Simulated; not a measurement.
# C2H7BClN: single points with varied inputs

How do the results and run time of C2H7BClN respond when the settings are drawn wide?

Method: the settings change from run to run; program: unnamed code, Gaussian basis.

### Step 1. The molecule

The structure was relaxed beforehand with PBE0-D4 in a triple-zeta def2 set.

SMILES `CNB(C)Cl`, 12 atoms, charge 0, spin multiplicity 1.

Atoms are counted from 1 here; the program's logs count them from 0.

Bond lengths: C1–N2 1.444 Å, C1–H6 1.094 Å, C1–H7 1.094 Å, C1–H8 1.088 Å, N2–B3 1.389 Å, N2–H9 1.008 Å, B3–C4 1.566 Å, B3–Cl5 1.788 Å, C4–H10 1.093 Å, C4–H11 1.094 Å, C4–H12 1.094 Å. Angles: N2–C1–H6 111.3°, N2–C1–H7 111.3°, N2–C1–H8 109.4°, H6–C1–H7 108.3°, H6–C1–H8 108.3°, H7–C1–H8 108.3°, C1–N2–B3 129.4°, C1–N2–H9 114.1°, B3–N2–H9 116.4°, N2–B3–C4 122.8°, N2–B3–Cl5 118.9°, C4–B3–Cl5 118.3°, B3–C4–H10 113.2°, B3–C4–H11 110.5°, B3–C4–H12 110.5°, H10–C4–H11 108.1°, H10–C4–H12 108.1°, H11–C4–H12 106.2°.

### Step 2. B3LYP5/def2-mTZVP

Options: atoms shaken by 0.15 Å, high accuracy.

in.yaml reads:

```yaml
crystal:
  periodic: [false, false, false]
  atoms:
    - {symbol: C, position_ang: [-1.519385, 0.544026, -0.935915]}
    - {symbol: N, position_ang: [-0.797586, -0.231000, -0.526577]}
    - {symbol: B, position_ang: [0.797364, 0.140182, 0.384606]}
    - {symbol: C, position_ang: [1.466830, -1.066533, 0.999549]}
    - {symbol: Cl, position_ang: [0.952287, 1.739529, 0.828092]}
    - {symbol: H, position_ang: [-1.385594, 0.606259, -2.231687]}
    - {symbol: H, position_ang: [-2.373464, 0.849083, -0.763354]}
    - {symbol: H, position_ang: [-1.311649, 1.941691, -0.461033]}
    - {symbol: H, position_ang: [-0.435025, -1.121216, -0.656600]}
    - {symbol: H, position_ang: [1.206010, -2.015361, 0.276045]}
    - {symbol: H, position_ang: [1.663152, -0.964008, 1.687408]}
    - {symbol: H, position_ang: [2.690062, -0.807775, 0.711549]}
basis:
  gaussian: {orbitals: def2-mTZVP}
hamiltonian: {xc: {name: B3LYP5}}
accuracy: high
output: {forces: true}
```

On the command line:

```console
dft run in.yaml --threads 4 --pin off --events-out ev --progress --plain --max-ram 10444MiB
```

Log, shortened:

```text
Functional definition: B3LYP5
  name "B3LYP5"
  cite "Stephens, Devlin, Chabalowski & Frisch, J. Phys. Chem. 98, 11623 (1994) doi:10.1021/j100096a001"
  cite "Becke, Phys. Rev. A 38, 3098 (1988) doi:10.1103/PhysRevA.38.3098"
  cite "Lee, Yang & Parr, Phys. Rev. B 37, 785 (1988) doi:10.1103/PhysRevB.37.785"
  cite "Vosko, Wilk & Nusair, Can. J. Phys. 58, 1200 (1980) doi:10.1139/p80-159"
[...]
2518 factors; integrals over basis functions are off by at most 6.6e-9 eV
[...]
mean field -16862.86082449 eV, -619.6987052424 hartree, gradient 4.5e-8 eV, S^2 0.000000; 0 other end points of the search recorded, 0 dependent functions left out
[...]
reference -16862.86087036 eV, -619.6987069281 hartree; 24, 24 occupied and 95, 95 virtual orbitals, 2518 factors
Total energy: -16862.86087036 eV, -619.6987069281 hartree
Atom 0 at    -1.519385     0.544026    -0.935915 Å, force    -2.797604    13.965728   -12.467413 eV/Å
Atom 1 at    -0.797586    -0.231000    -0.526577 Å, force    16.411175   -10.979242    12.286740 eV/Å
Atom 2 at     0.797364     0.140182     0.384606 Å, force    -4.472135    -1.229761    -1.209516 eV/Å
Atom 3 at     1.466830    -1.066533     0.999549 Å, force    -6.294720    -5.419150   -42.742451 eV/Å
Atom 4 at     0.952287     1.739529     0.828092 Å, force     0.343923     1.942290     0.274529 eV/Å
Atom 5 at    -1.385594     0.606259    -2.231687 Å, force    -0.898239     0.786276     2.064619 eV/Å
Atom 6 at    -2.373464     0.849083    -0.763354 Å, force    -9.261923     0.781052     2.006314 eV/Å
Atom 7 at    -1.311649     1.941691    -0.461033 Å, force     0.727848    -2.356346    -1.182133 eV/Å
Atom 8 at    -0.435025    -1.121216    -0.656600 Å, force    -0.944265    -1.942052    -1.480372 eV/Å
Atom 9 at     1.206010    -2.015361     0.276045 Å, force     0.761365     1.636562     3.060541 eV/Å
Atom 10 at     1.663152    -0.964008     1.687408 Å, force     9.007050     3.594514    39.717723 eV/Å
Atom 11 at     2.690062    -0.807775     0.711549 Å, force    -2.582474    -0.779871    -0.328581 eV/Å
Dipole moment:     0.381071    -0.429318     0.198046 e Å
```

It took 4.6 s on 4 threads of Arm Neoverse V2, shared host; peak memory 0.57 GiB.

Largest force 43.542 eV/Å, dipole 2.92 D.

### Step 3. PBEsol/cc-pVDZ

Options: atoms shaken by 0.08 Å, high accuracy.

in.yaml reads:

```yaml
crystal:
  periodic: [false, false, false]
  atoms:
    - {symbol: C, position_ang: [-1.413512, 0.770246, -0.987408]}
    - {symbol: N, position_ang: [-0.487560, -0.200148, -0.382896]}
    - {symbol: B, position_ang: [0.582533, 0.163728, 0.246607]}
    - {symbol: C, position_ang: [1.378548, -0.991066, 0.913868]}
    - {symbol: Cl, position_ang: [0.688545, 1.907498, 0.764634]}
    - {symbol: H, position_ang: [-1.591114, 0.768143, -1.987840]}
    - {symbol: H, position_ang: [-2.666660, 0.484590, -0.477681]}
    - {symbol: H, position_ang: [-1.287612, 1.805712, -0.615481]}
    - {symbol: H, position_ang: [-0.705165, -1.111277, -0.798578]}
    - {symbol: H, position_ang: [1.421010, -1.872346, 0.556081]}
    - {symbol: H, position_ang: [1.637208, -1.046607, 1.899929]}
    - {symbol: H, position_ang: [2.591024, -0.713871, 0.621481]}
basis:
  gaussian: {orbitals: cc-pVDZ}
hamiltonian: {xc: {name: PBEsol}}
accuracy: high
output: {forces: true}
```

Same command.

Log, shortened:

```text
Functional definition: PBEsol
  name "PBEsol"
  cite "Perdew et al., Phys. Rev. Lett. 100, 136406 (2008) doi:10.1103/PhysRevLett.100.136406"
  cite "Perdew, Burke & Ernzerhof, Phys. Rev. Lett. 77, 3865 (1996) doi:10.1103/PhysRevLett.77.3865"
  parent pbesol
[...]
2665 factors; integrals over basis functions are off by at most 4.1e-9 eV
[...]
mean field -16828.47792435 eV, -618.4351569679 hartree, gradient 4.3e-8 eV, S^2 0.000000; 0 other end points of the search recorded, 0 dependent functions left out
[...]
reference -16828.47792800 eV, -618.4351571020 hartree; 24, 24 occupied and 85, 85 virtual orbitals, 2665 factors
Total energy: -16828.47792800 eV, -618.4351571020 hartree
Atom 0 at    -1.413512     0.770246    -0.987408 Å, force    -3.726524    -0.915711     5.882126 eV/Å
Atom 1 at    -0.487560    -0.200148    -0.382896 Å, force    -5.688633     0.487780    -5.250851 eV/Å
Atom 2 at     0.582533     0.163728     0.246607 Å, force     3.437380     0.595771     4.410523 eV/Å
Atom 3 at     1.378548    -0.991066     0.913868 Å, force     4.436547     7.973082    -1.143944 eV/Å
Atom 4 at     0.688545     1.907498     0.764634 Å, force     0.647866    -0.351379    -0.027067 eV/Å
Atom 5 at    -1.591114     0.768143    -1.987840 Å, force    -0.153874    -0.430873    -3.935896 eV/Å
Atom 6 at    -2.666660     0.484590    -0.477681 Å, force     3.254752     0.739625    -1.425403 eV/Å
Atom 7 at    -1.287612     1.805712    -0.615481 Å, force     0.378457    -0.218074    -0.028981 eV/Å
Atom 8 at    -0.705165    -1.111277    -0.798578 Å, force     0.478578    -0.284366     0.563316 eV/Å
Atom 9 at     1.421010    -1.872346     0.556081 Å, force    -0.657648    -7.504540    -3.266960 eV/Å
Atom 10 at     1.637208    -1.046607     1.899929 Å, force    -0.029019     0.217195     3.910780 eV/Å
Atom 11 at     2.591024    -0.713871     0.621481 Å, force    -2.377882    -0.308511     0.312357 eV/Å
Dipole moment:    -0.214930    -0.430725    -0.359863 e Å
```

Run time: 3.4 s. Hardware: 4 threads of Arm Neoverse V2, shared host; peak memory 0.57 GiB.

Largest force 9.196 eV/Å, dipole 2.89 D.

### Step 4. SPW92/aug-pcseg-2

This run has multiplicity 3, coordinates scaled by 1.05, relativity set to scalar.

in.yaml reads:

```yaml
crystal:
  periodic: [false, false, false]
  atoms:
    - {symbol: C, position_ang: [-1.634512, 0.803266, -0.980047]}
    - {symbol: N, position_ang: [-0.589368, -0.137798, -0.414825]}
    - {symbol: B, position_ang: [0.577929, 0.160132, 0.407634]}
    - {symbol: C, position_ang: [1.613441, -1.001840, 0.936413]}
    - {symbol: Cl, position_ang: [0.919117, 1.942669, 0.886712]}
    - {symbol: H, position_ang: [-1.660308, 0.756174, -2.127425]}
    - {symbol: H, position_ang: [-2.682591, 0.547660, -0.585495]}
    - {symbol: H, position_ang: [-1.386361, 1.875006, -0.670506]}
    - {symbol: H, position_ang: [-0.744213, -1.155237, -0.661636]}
    - {symbol: H, position_ang: [1.323969, -2.056997, 0.589562]}
    - {symbol: H, position_ang: [1.662878, -1.004633, 2.083977]}
    - {symbol: H, position_ang: [2.680866, -0.786362, 0.571125]}
basis:
  gaussian: {orbitals: aug-pcseg-2}
magnetization: {spin_polarized: true, initial_magnetization: 2}
hamiltonian: {xc: {name: SPW92}, pseudopotentials: {relativity: scalar}}
output: {forces: true}
```

The command is unchanged.

Log, shortened:

```text
Functional definition: SPW92
  name "SPW92"
  cite "Dirac, Proc. Camb. Phil. Soc. 26, 376 (1930) doi:10.1017/S0305004100016108"
  cite "Slater, Phys. Rev. 81, 385 (1951) doi:10.1103/PhysRev.81.385"
  cite "Perdew & Wang, Phys. Rev. B 45, 13244 (1992) doi:10.1103/PhysRevB.45.13244"
[...]
1538 factors; their error is unknown
[...]
mean field -16831.20719883 eV, -618.5354559552 hartree, gradient 2.9e-6 eV, S^2 2.002896; 10 other end points of the search recorded, 0 dependent functions left out
[...]
reference -16831.20728357 eV, -618.5354590691 hartree; 25, 23 occupied and 370, 372 virtual orbitals, 1538 factors
Total energy: -16831.20728357 eV, -618.5354590691 hartree
Relativity: scalar
Atom 0 at    -1.634512     0.803266    -0.980047 Å, force     1.647742    -0.327761     0.724195 eV/Å
Atom 1 at    -0.589368    -0.137798    -0.414825 Å, force    -3.405419     1.275511    -2.430799 eV/Å
Atom 2 at     0.577929     0.160132     0.407634 Å, force     2.390276     0.081965     2.784805 eV/Å
Atom 3 at     1.613441    -1.001840     0.936413 Å, force    -0.470173     0.640249    -0.263891 eV/Å
Atom 4 at     0.919117     1.942669     0.886712 Å, force    -0.337237    -1.307562    -0.886121 eV/Å
Atom 5 at    -1.660308     0.756174    -2.127425 Å, force     0.001925    -0.270761     1.232735 eV/Å
Atom 6 at    -2.682591     0.547660    -0.585495 Å, force     0.856626    -0.152865    -0.317357 eV/Å
Atom 7 at    -1.386361     1.875006    -0.670506 Å, force    -0.084411    -1.253162    -0.199082 eV/Å
Atom 8 at    -0.744213    -1.155237    -0.661636 Å, force     0.057256     0.569553    -0.112880 eV/Å
Atom 9 at     1.323969    -2.056997     0.589562 Å, force     0.279829     1.154730     0.378409 eV/Å
Atom 10 at     1.662878    -1.004633     2.083977 Å, force    -0.015879    -0.133892    -1.284819 eV/Å
Atom 11 at     2.680866    -0.786362     0.571125 Å, force    -0.920534    -0.276004     0.374803 eV/Å
Dipole moment:    -0.351903     0.134544    -0.434232 e Å
```

Run time: 54 s. Hardware: 4 threads of Arm Neoverse V2, shared host; peak memory 2.5 GiB.

Largest force 4.374 eV/Å, dipole 2.76 D, ⟨S²⟩ 2.003.

### Step 5. B97M-V/def2-TZVPP

Set apart from the defaults: the search for lower states set to light.

in.yaml reads:

```yaml
crystal:
  periodic: [false, false, false]
  atoms:
    - {symbol: C, position_ang: [-1.556678, 0.765015, -0.933379]}
    - {symbol: N, position_ang: [-0.561303, -0.131236, -0.395072]}
    - {symbol: B, position_ang: [0.550409, 0.152507, 0.388223]}
    - {symbol: C, position_ang: [1.536610, -0.954134, 0.891822]}
    - {symbol: Cl, position_ang: [0.875350, 1.850161, 0.844488]}
    - {symbol: H, position_ang: [-1.581245, 0.720166, -2.026119]}
    - {symbol: H, position_ang: [-2.554848, 0.521581, -0.557614]}
    - {symbol: H, position_ang: [-1.320343, 1.785720, -0.638577]}
    - {symbol: H, position_ang: [-0.708774, -1.100226, -0.630129]}
    - {symbol: H, position_ang: [1.260923, -1.959044, 0.561488]}
    - {symbol: H, position_ang: [1.583694, -0.956793, 1.984740]}
    - {symbol: H, position_ang: [2.553206, -0.748916, 0.543928]}
basis:
  gaussian: {orbitals: def2-TZVPP}
hamiltonian: {xc: {name: B97M-V}}
scf: {lower_state_search: light}
```

The command is unchanged.

Log, shortened:

```text
Functional definition: B97M-V
  name "B97M-V"
  cite "Mardirossian & Head-Gordon, J. Chem. Phys. 142, 074111 (2015) doi:10.1063/1.4907719"
  cite "Becke, J. Chem. Phys. 107, 8554 (1997) doi:10.1063/1.475007"
  cite "Vydrov & Van Voorhis, J. Chem. Phys. 133, 244103 (2010) doi:10.1063/1.3521275"
  # Of w^i u^j: cxij and so on, Table III.
[...]
  gx(w, u) = cx00 + cx01*u + cx02*u^2 + (cx10 + cx11*u)*w
  gss(w, u) = css00 + css02*u^2 + css10*w + (css32*w^3 + css42*w^4)*u^2
  gos(w, u) = cos00 + cos01*u + cos03*u^3 + cos10*w + cos32*w^3*u^2
[...]
      + integral(e_c_pw_mod_opposite_spin*gos(b97_w_opposite, b97_u_opposite)) + vv10(b, c)
1391 factors; their error is unknown
[...]
mean field -16878.92836304 eV, -620.2891763931 hartree, gradient 5.4e-5 eV, S^2 0.000000; 0 other end points of the search recorded, 0 dependent functions left out
reference -16878.92842619 eV, -620.2891787140 hartree; 24, 24 occupied and 240, 240 virtual orbitals, 1391 factors
Total energy: -16878.92842619 eV, -620.2891787140 hartree
```

Run time: 9 s. Hardware: 4 threads of Arm Neoverse V2, shared host; peak memory 0.57 GiB.

[end of part 1 of 2]
